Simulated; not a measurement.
# TiO2: Zr on a Ti site

Aim: put Zr on a Ti site into a supercell of TiO2, relax it, and see where its spin, its levels and any extra charge sit.

A COD entry behind a cell of this session may itself be a prediction, so a difference from it is no test against experiment.

Method: DFT PBE, scalar-relativistic, plane waves, PAW.

## Step 1: The starting structure

It takes space group P3_121 (No. 152, trigonal). The conventional cell has a = 5.291 Å, b = 5.291 Å, c = 6.133 Å, α = 90.00°, β = 90.00°, γ = 120.00°. Around Ti (site symmetry 2) lie 4 O at 1.73 to 1.88 Å. O (site symmetry 1) is surrounded by 2 Ti at 1.73 to 1.88 Å.

As a file:

```cif
data_structure
_symmetry_space_group_name_H-M 'P 1'
_symmetry_Int_Tables_number 1
_cell_length_a 9.1643
_cell_length_b 9.1643
_cell_length_c 12.2660
_cell_angle_alpha 90.000
_cell_angle_beta 90.000
_cell_angle_gamma 120.000
_cell_volume 892.13
loop_
_atom_site_label
_atom_site_type_symbol
_atom_site_fract_x
_atom_site_fract_y
_atom_site_fract_z
_atom_site_occupancy
Ti1 Ti 0.15100 0.84900 0.16667 1
Ti2 Ti 0.15100 0.84900 0.66667 1
Ti3 Ti 0.48433 0.51567 0.16667 1
Ti4 Ti 0.48433 0.51567 0.66667 1
Ti5 Ti 0.81767 0.18233 0.16667 1
Ti6 Ti 0.81767 0.18233 0.66667 1
Ti7 Ti 0.15100 0.30200 0.33333 1
Ti8 Ti 0.15100 0.30200 0.83333 1
Ti9 Ti 0.48433 0.96867 0.33333 1
Ti10 Ti 0.48433 0.96867 0.83333 1
Ti11 Ti 0.81767 0.63533 0.33333 1
Ti12 Ti 0.81767 0.63533 0.83333 1
Ti13 Ti 0.36467 0.18233 0.00000 1
Ti14 Ti 0.36467 0.18233 0.50000 1
Ti15 Ti 0.69800 0.84900 0.00000 1
Ti16 Ti 0.69800 0.84900 0.50000 1
Ti17 Ti 0.03133 0.51567 0.00000 1
Ti18 Ti 0.03133 0.51567 0.50000 1
O1 O 0.23700 0.06600 0.10750 1
O2 O 0.23700 0.06600 0.60750 1
O3 O 0.57033 0.73267 0.10750 1
O4 O 0.57033 0.73267 0.60750 1
O5 O 0.90367 0.39933 0.10750 1
O6 O 0.90367 0.39933 0.60750 1
O7 O 0.26733 0.83767 0.27417 1
O8 O 0.26733 0.83767 0.77417 1
O9 O 0.60067 0.50433 0.27417 1
O10 O 0.60067 0.50433 0.77417 1
O11 O 0.93400 0.17100 0.27417 1
O12 O 0.93400 0.17100 0.77417 1
O13 O 0.49567 0.09633 0.44083 1
O14 O 0.49567 0.09633 0.94083 1
O15 O 0.82900 0.76300 0.44083 1
O16 O 0.82900 0.76300 0.94083 1
O17 O 0.16233 0.42967 0.44083 1
O18 O 0.16233 0.42967 0.94083 1
O19 O 0.23700 0.17100 0.39250 1
O20 O 0.23700 0.17100 0.89250 1
O21 O 0.57033 0.83767 0.39250 1
O22 O 0.57033 0.83767 0.89250 1
O23 O 0.90367 0.50433 0.39250 1
O24 O 0.90367 0.50433 0.89250 1
O25 O 0.26733 0.42967 0.22583 1
O26 O 0.26733 0.42967 0.72583 1
O27 O 0.60067 0.09633 0.22583 1
O28 O 0.60067 0.09633 0.72583 1
O29 O 0.93400 0.76300 0.22583 1
O30 O 0.93400 0.76300 0.72583 1
O31 O 0.49567 0.39933 0.05917 1
O32 O 0.49567 0.39933 0.55917 1
O33 O 0.82900 0.06600 0.05917 1
O34 O 0.82900 0.06600 0.55917 1
O35 O 0.16233 0.73267 0.05917 1
O36 O 0.16233 0.73267 0.55917 1
```

The runs take a perfect supercell of 54 atoms; the defect goes to fractional position (0.151, 0.849, 0.167).

## Step 2: The perfect supercell

File input.yaml:

```yaml
crystal:
  lattice:
    - [7.9365, 4.58214, 0.0]
    - [-7.9365, 4.58214, 0.0]
    - [0.0, 0.0, 12.266]
  atoms:
    - { symbol: Ti, position: [0.151, 0.849, 0.166667] }
    - { symbol: Ti, position: [0.151, 0.849, 0.666667] }
    - { symbol: Ti, position: [0.484333, 0.515667, 0.166667] }
    - { symbol: Ti, position: [0.484333, 0.515667, 0.666667] }
    - { symbol: Ti, position: [0.817667, 0.182333, 0.166667] }
    - { symbol: Ti, position: [0.817667, 0.182333, 0.666667] }
    - { symbol: Ti, position: [0.151, 0.302, 0.333333] }
    - { symbol: Ti, position: [0.151, 0.302, 0.833333] }
    - { symbol: Ti, position: [0.484333, 0.968667, 0.333333] }
    - { symbol: Ti, position: [0.484333, 0.968667, 0.833333] }
    - { symbol: Ti, position: [0.817667, 0.635333, 0.333333] }
    - { symbol: Ti, position: [0.817667, 0.635333, 0.833333] }
    - { symbol: Ti, position: [0.364667, 0.182333, 0.0] }
    - { symbol: Ti, position: [0.364667, 0.182333, 0.5] }
    - { symbol: Ti, position: [0.698, 0.849, 0.0] }
    - { symbol: Ti, position: [0.698, 0.849, 0.5] }
    - { symbol: Ti, position: [0.031333, 0.515667, 0.0] }
    - { symbol: Ti, position: [0.031333, 0.515667, 0.5] }
    - { symbol: O, position: [0.237, 0.066, 0.1075] }
    - { symbol: O, position: [0.237, 0.066, 0.6075] }
    - { symbol: O, position: [0.570333, 0.732667, 0.1075] }
    - { symbol: O, position: [0.570333, 0.732667, 0.6075] }
    - { symbol: O, position: [0.903667, 0.399333, 0.1075] }
    - { symbol: O, position: [0.903667, 0.399333, 0.6075] }
    - { symbol: O, position: [0.267333, 0.837667, 0.274167] }
    - { symbol: O, position: [0.267333, 0.837667, 0.774167] }
    - { symbol: O, position: [0.600667, 0.504333, 0.274167] }
    - { symbol: O, position: [0.600667, 0.504333, 0.774167] }
    - { symbol: O, position: [0.934, 0.171, 0.274167] }
    - { symbol: O, position: [0.934, 0.171, 0.774167] }
    - { symbol: O, position: [0.495667, 0.096333, 0.440833] }
    - { symbol: O, position: [0.495667, 0.096333, 0.940833] }
    - { symbol: O, position: [0.829, 0.763, 0.440833] }
    - { symbol: O, position: [0.829, 0.763, 0.940833] }
    - { symbol: O, position: [0.162333, 0.429667, 0.440833] }
    - { symbol: O, position: [0.162333, 0.429667, 0.940833] }
    - { symbol: O, position: [0.237, 0.171, 0.3925] }
    - { symbol: O, position: [0.237, 0.171, 0.8925] }
    - { symbol: O, position: [0.570333, 0.837667, 0.3925] }
    - { symbol: O, position: [0.570333, 0.837667, 0.8925] }
    - { symbol: O, position: [0.903667, 0.504333, 0.3925] }
    - { symbol: O, position: [0.903667, 0.504333, 0.8925] }
    - { symbol: O, position: [0.267333, 0.429667, 0.225833] }
    - { symbol: O, position: [0.267333, 0.429667, 0.725833] }
    - { symbol: O, position: [0.600667, 0.096333, 0.225833] }
    - { symbol: O, position: [0.600667, 0.096333, 0.725833] }
    - { symbol: O, position: [0.934, 0.763, 0.225833] }
    - { symbol: O, position: [0.934, 0.763, 0.725833] }
    - { symbol: O, position: [0.495667, 0.399333, 0.059167] }
    - { symbol: O, position: [0.495667, 0.399333, 0.559167] }
    - { symbol: O, position: [0.829, 0.066, 0.059167] }
    - { symbol: O, position: [0.829, 0.066, 0.559167] }
    - { symbol: O, position: [0.162333, 0.732667, 0.059167] }
    - { symbol: O, position: [0.162333, 0.732667, 0.559167] }
basis:
  ecutwfc: 420
  fft_grid_basis: typed
kpoints:
  mp_grid: { grid: [3, 3, 1] }
hamiltonian:
  xc: pbe
  pseudopotentials: { kind: paw }
scf:
  occupations: { method: gaussian, width: 0.05 }
output:
  forces: true
  stress: false
  eigenvalues: true
  bader: false
  write_density: true
  volumetric_format: npy
```

On the command line:

```bash
$ dft run input.yaml --threads 8 --pin off --max-ram 16384MiB --backend cpu --events-out ev --progress --plain --runs-dir out
```

The log of the run, cut to the lines that bear on the results:

```text
Warning: the atoms were moved onto the symmetric positions of the space group found under crystal.symmetry.tolerance 1.0e-5 (fractional; no operation is sought that the atoms, as they stand in a round, miss by more than twice it, and no atom is moved by as much as it), and the run uses [...]
Warning: RAYON_NUM_THREADS=8 ignored (pool sized by the plan → 8); use --threads N
[...]
Pseudopotentials: kind: paw
Pseudopotential: Ti, paw, valence charge 12, recommended cutoff 420 eV (normal), Ti.paw
Pseudopotential: O, paw, valence charge 6, recommended cutoff 420 eV (normal), O.paw
Functional definition: PBE
[...]
Crystal: 54 atoms, lattice volume = 892.134 Å³
Basis set: ecut = 420 eV, 17549 PW (Γ), exchange–correlation on 128×128×180 points (8 copies of the dense FFT grid, shifted against one another)
[...]
k-points: 3 of 9 (time reversal used)
[...]
SCF iter   1: F=—  HF=-65491.171122 eV  |F-HF|=—  |Δ(HF+E_count)|=         —  Δρ=3.06e-3  dr2=2.94e-2  ethr=1.77e-3  ⟨swp⟩=5.3  Hψ=3033  notcnv=0
[...]
SCF iter   8: F=-65491.188403 eV  HF=-65491.188403 eV  |F-HF|=2.39e-8  |Δ(HF+E_count)|=   2.18e-7  Δρ=1.44e-6  dr2=2.35e-8  ethr=2.31e-11  ⟨swp⟩=9.7  Hψ=2776  notcnv=0
[...]
SCF converged after 8 iterations
Free energy (F): -65491.188403 eV
[...]
E sigma→0 (E₀):  -65491.188403 eV
Fermi energy:    4.247286 eV
[...]
--- Forces (eV/Å), atoms counted from 1 ---
  atom   1  Ti    -2.18826593     0.00000000    -0.00000000
  atom   2  Ti    -2.18826593     0.00000000    -0.00000000
  atom   3  Ti    -2.18826593     0.00000000    -0.00000000
  atom   4  Ti    -2.18826593     0.00000000    -0.00000000
  atom   5  Ti    -2.18826593     0.00000000    -0.00000000
  atom   6  Ti    -2.18826593     0.00000000    -0.00000000
  atom   7  Ti     1.09413296    -1.89509388     0.00000000
  atom   8  Ti     1.09413296    -1.89509388     0.00000000
[...]
--- Band table (eV) ---
[...]
```

It took 23 s on 8 threads of Arm Neoverse N1, shared host; peak memory 3.1 GiB.

## Step 3: Relaxing the defect cell

Atoms within 3.2 Å of the site are nudged at random by about 0.03 Å and given small starting moments, so that symmetry and spin can break.

input.yaml, as its differences from that of step 2:

```diff
@@ -6,3 +6,3 @@
   atoms:
-    - { symbol: Ti, position: [0.151, 0.849, 0.166667] }
+    - { symbol: Zr, position: [0.1472100652, 0.84864433, 0.1665881468], spin: 0.5 }
     - { symbol: Ti, position: [0.151, 0.849, 0.666667] }
@@ -24,3 +24,3 @@
     - { symbol: Ti, position: [0.031333, 0.515667, 0.5] }
-    - { symbol: O, position: [0.237, 0.066, 0.1075] }
+    - { symbol: O, position: [0.237180822, 0.0675923221, 0.1100979877], spin: 0.5 }
     - { symbol: O, position: [0.237, 0.066, 0.6075] }
@@ -30,3 +30,3 @@
     - { symbol: O, position: [0.903667, 0.399333, 0.6075] }
-    - { symbol: O, position: [0.267333, 0.837667, 0.274167] }
+    - { symbol: O, position: [0.2656971681, 0.8346131866, 0.276261471], spin: 0.5 }
     - { symbol: O, position: [0.267333, 0.837667, 0.774167] }
@@ -52,3 +52,3 @@
     - { symbol: O, position: [0.600667, 0.096333, 0.725833] }
-    - { symbol: O, position: [0.934, 0.763, 0.225833] }
+    - { symbol: O, position: [0.9347680622, 0.7544551407, 0.2295618869], spin: 0.5 }
     - { symbol: O, position: [0.934, 0.763, 0.725833] }
@@ -58,4 +58,6 @@
     - { symbol: O, position: [0.829, 0.066, 0.559167] }
-    - { symbol: O, position: [0.162333, 0.732667, 0.059167] }
+    - { symbol: O, position: [0.1613438177, 0.7294225566, 0.061046656], spin: 0.5 }
     - { symbol: O, position: [0.162333, 0.732667, 0.559167] }
+magnetization:
+  spin_polarized: true
 basis:
@@ -73,5 +75,10 @@
   stress: false
-  eigenvalues: true
+  eigenvalues: false
   bader: false
-  write_density: true
+  write_density: false
   volumetric_format: npy
+  populations: true
+relax:
+  adjacent_minimum: "off"
+  max_steps: 30
+  f_tol: 0.05
```

On the command line:

```bash
$ dft run input.yaml --threads 8 --pin off --max-ram 16384MiB --backend cpu --events-out ev --progress --plain --runs-dir out
```

The log of the run:

```text
settings of this run that can trade accuracy for cost: output.eigenvalues: false. Do not mix this run's numbers with those of runs without the same settings; the input reference describes each key
Warning: RAYON_NUM_THREADS=8 ignored (pool sized by the plan → 8); use --threads N
Engine: dft, aarch64-unknown-linux-gnu
[... 1 set-up line as earlier in the session ...]
Pseudopotential: Zr, paw, valence charge 12, recommended cutoff 420 eV (normal), Zr.paw
[... 3 set-up lines as earlier in the session ...]
  parameter kappa = 0.804
  parameter beta = 0.06672455060314922
  exchange = pbe_x(kappa = kappa, mu = beta*pi^2/3)
  correlation = pbe_c(beta = beta)
Crystal: 54 atoms, lattice volume = 892.134 Å³
Basis set: ecut = 420 eV, 17549 PW (Γ), exchange–correlation on 128×128×180 points (8 copies of the dense FFT grid, shifted against one another)
Bands: 272, of which v1, the nominal top of the filled ones, is band 216 counted from 1 (215 counted from 0)
Symmetry: 1 space group operations
Space group: P1 (ITA 1), of the structure as read, at distance tolerance 9.6e-5 Å
Magnetic group: BNS 1.1 (UNI 1), of the structure as read, at distance tolerance 9.6e-5 Å
k-points: 5 of 9 (time reversal used)
Non-local potential: Zr, projectors of the file, l = 0: 3, l = 1: 2, l = 2: 2, l = 3: 2
Non-local potential: Ti, projectors of the file, l = 0: 3, l = 1: 2, l = 2: 3, l = 3: 1
Non-local potential: O, projectors of the file, l = 0: 2, l = 1: 2, l = 2: 1
PAW form: soft (Blöchl's): semilocal exchange-correlation on the pseudo side does not see the compensation charge
PAW one-centre angular grid: Zr, 590 points (default); XC on 64 Gauss nodes
PAW one-centre angular grid: Ti, 590 points (default); XC on 64 Gauss nodes
PAW one-centre angular grid: O, 110 points (default); XC on 64 Gauss nodes
Initial density: superposition of atomic densities (chi_scale 0.1, normalization cell, long waves kept (reshape's long-wave potential 0.16 eV rms))
Starting moments: Σ|m| = 2.5 μB on 5 of 54 sites
Initial wavefunctions: pseudopotential atomic-orbital guess
Functional: x = pbe(κ = 0.804, μ = 0.2195149727645171), c = pbe(β = 0.06672455060314922)
SCF iter   1: F=—  HF=-67175.008470 eV  |F-HF|=—  |Δ(HF+E_count)|=         —  Δρ=3.37e-2 (↑3.13e-2 ↓3.37e-2)  dr2=4.85e1  dr2_m=5.61e-1  M=0.000 μB ∫|m|=0.831 μB  β_m=0.30  ethr=3.10e-3  ⟨swp⟩=5.3  Hψ=10312  notcnv=0  defer=33
Mixer restart at iter 1: flushing history
preconditioner: auto → Resta (q_TF=auto, 2.418 Å⁻¹)  ε∞=5.5  [insulator: Δε(μ)=1.908 eV  Ē_g=9.974 eV  σ=0.050 eV  W_gap=1.00  n_scr=212 (ndim 8)  ℏωp=21.1 eV  f_vac=0.061  D(μ)=0.00/eV (n_scr^D=0)  ε∞_Penn≈5.5]
spin=Collinear: Resta preconditioning applied to the charge; magnetization (m = ρ↑ − ρ↓) channel mixes plain (no charge-response kernel on spin).
SCF iter   2: F=—  HF=-67170.497924 eV  |F-HF|=—  |Δ(HF+E_count)|=    4.51e0  Δρ=2.44e-2 (↑2.08e-2 ↓2.44e-2)  dr2=2.43e1  dr2_m=3.69e-1  M=0.000 μB ∫|m|=0.499 μB  β_m=0.59  ethr=3.10e-3  ⟨swp⟩=2.0  Hψ=3844  notcnv=0  defer=497
SCF iter   3: F=—  HF=-67174.420279 eV  |F-HF|=—  |Δ(HF+E_count)|=    3.92e0  Δρ=1.18e-2 (↑1.18e-2 ↓1.05e-2)  dr2=5.10e0  dr2_m=2.14e-2  M=0.000 μB ∫|m|=0.140 μB  β_m=0.57  ethr=3.10e-3  ⟨swp⟩=3.0  Hψ=4833  notcnv=0  defer=497
SCF iter   4: F=—  HF=-67173.713583 eV  |F-HF|=—  |Δ(HF+E_count)|=   7.07e-1  Δρ=4.96e-3 (↑4.96e-3 ↓4.77e-3)  dr2=8.93e-1  dr2_m=1.75e-3  M=0.000 μB ∫|m|=0.052 μB  β_m=0.62  ethr=1.18e-3  ⟨swp⟩=2.2  Hψ=4274  notcnv=0  defer=498
SCF iter   5: F=—  HF=-67173.875438 eV  |F-HF|=—  |Δ(HF+E_count)|=   1.62e-1  Δρ=2.63e-3 (↑2.63e-3 ↓2.60e-3)  dr2=2.97e-1  dr2_m=1.44e-4  M=0.000 μB ∫|m|=0.017 μB  β_m=0.61  ethr=2.07e-4  ⟨swp⟩=2.0  Hψ=3938  notcnv=0  defer=498
[... 125 lines left out ...]
    - { symbol: O, position: [0.5948411258485002, 0.49703389569205575, 0.28523261513054865] }
    - { symbol: O, position: [0.604052516994618, 0.5091387746554261, 0.7821636824009114] }
    - { symbol: O, position: [0.9393873461435125, 0.17339833703123242, 0.2811001976328428] }
    - { symbol: O, position: [0.93838303508628, 0.16907879936190373, 0.7813318800973879] }
    - { symbol: O, position: [0.4998266737405539, 0.10441252238762419, 0.45213455551437737] }
    - { symbol: O, position: [0.49587121628790665, 0.0990461693636365, 0.9491873811440311] }
    - { symbol: O, position: [0.8211470422952398, 0.7543090802415358, 0.45723093592003405] }
    - { symbol: O, position: [0.8274092695016838, 0.7643641969042408, 0.9516995410797555] }
    - { symbol: O, position: [0.16161689583047673, 0.4318985184245278, 0.44635022071812375] }
    - { symbol: O, position: [0.15836348081516985, 0.4261293404139428, 0.9468369692030569] }
    - { symbol: O, position: [0.2357018376608632, 0.1712621575354051, 0.38157834314186145] }
    - { symbol: O, position: [0.24411527972595065, 0.17815944123342836, 0.8775300279559927] }
    - { symbol: O, position: [0.5753471657895015, 0.8421113815270971, 0.3867228209315321] }
    - { symbol: O, position: [0.566721922768301, 0.8377354307807806, 0.8868268888361578] }
    - { symbol: O, position: [0.8999034407580373, 0.5025973846504479, 0.38437835483085386] }
    - { symbol: O, position: [0.8954381155800852, 0.5007401716171382, 0.8818293793296501] }
    - { symbol: O, position: [0.2699547041752152, 0.4310357917606495, 0.21486192472502627] }
    - { symbol: O, position: [0.2693062679905273, 0.43465590822206485, 0.7157694994953234] }
    - { symbol: O, position: [0.6052835103542136, 0.09966916331374398, 0.21924861466682577] }
    - { symbol: O, position: [0.6063914601350904, 0.09768726092497265, 0.7193321163205652] }
    - { symbol: O, position: [0.921969646444462, 0.7618311062696446, 0.22651007794432518] }
    - { symbol: O, position: [0.9393816367738915, 0.7668631258834743, 0.7206532238991697] }
    - { symbol: O, position: [0.5031897393006634, 0.4051335589003689, 0.04852192383577623] }
    - { symbol: O, position: [0.49055545449332993, 0.3955200243349227, 0.5512860931662148] }
    - { symbol: O, position: [0.8257318931062838, 0.060494466814609016, 0.05208704850868867] }
    - { symbol: O, position: [0.830877467541912, 0.06078098150261668, 0.5530520403208482] }
    - { symbol: O, position: [0.15810476897161047, 0.7217180976721396, 0.042530749044701] }
    - { symbol: O, position: [0.15826830133641356, 0.7260800763921658, 0.5520588556557819] }
--- Löwdin populations: 54 sites ---
  site symbol       q [e]    m [muB]
     0     Zr     10.5272     0.0000
     1     Ti     10.6570     0.0000
     2     Ti     10.6617     0.0000
     3     Ti     10.6634     0.0000
     4     Ti     10.6626    -0.0000
     5     Ti     10.6639     0.0000
     6     Ti     10.6636     0.0000
     7     Ti     10.6700     0.0000
     8     Ti     10.6688     0.0000
     9     Ti     10.6592     0.0000
    10     Ti     10.6687     0.0000
    11     Ti     10.6608     0.0000
    12     Ti     10.6683     0.0000
    13     Ti     10.6611    -0.0000
    14     Ti     10.6636     0.0000
    15     Ti     10.6704     0.0000
    16     Ti     10.6684     0.0000
    17     Ti     10.6589     0.0000
    18      O      6.6266    -0.0000
    19      O      6.6264    -0.0000
    20      O      6.6261    -0.0000
    21      O      6.6232    -0.0000
    22      O      6.6343    -0.0000
    23      O      6.6252     0.0000
    24      O      6.6230     0.0000
    25      O      6.6236    -0.0000
    26      O      6.6338    -0.0000
    27      O      6.6292     0.0000
    28      O      6.6259    -0.0000
    29      O      6.6256    -0.0000
    30      O      6.6288    -0.0000
    31      O      6.6330    -0.0000
    32      O      6.6274    -0.0000
    33      O      6.6385    -0.0000
    34      O      6.6272    -0.0000
    35      O      6.6252    -0.0000
    36      O      6.6400     0.0000
    37      O      6.6271     0.0000
    38      O      6.6246    -0.0000
    39      O      6.6270    -0.0000
    40      O      6.6322    -0.0000
    41      O      6.6291    -0.0000
    42      O      6.6255    -0.0000
    43      O      6.6232     0.0000
    44      O      6.6347    -0.0000
    45      O      6.6252    -0.0000
    46      O      6.6265    -0.0000
    47      O      6.6269     0.0000
    48      O      6.6337     0.0000
    49      O      6.6292    -0.0000
    50      O      6.6257     0.0000
    51      O      6.6257    -0.0000
    52      O      6.6239     0.0000
    53      O      6.6240    -0.0000
  spilling = 0.003646 (of n_electrons = 432.000000)
settings of this run that can trade accuracy for cost: output.eigenvalues: false. Do not mix this run's numbers with those of runs without the same settings; the input reference describes each key
```

Wall time 10 min (8 threads of Arm Neoverse N1, shared host); peak memory 8 GiB.

```csv
step,energy from step 1 (eV),largest force component (eV/Å)
1,0.000,6.177
2,-3.127,1.769
3,-4.709,0.923
4,-4.723,0.221
5,-4.753,0.049
6,-4.753,0.049
```

[end of part 1 of 4]
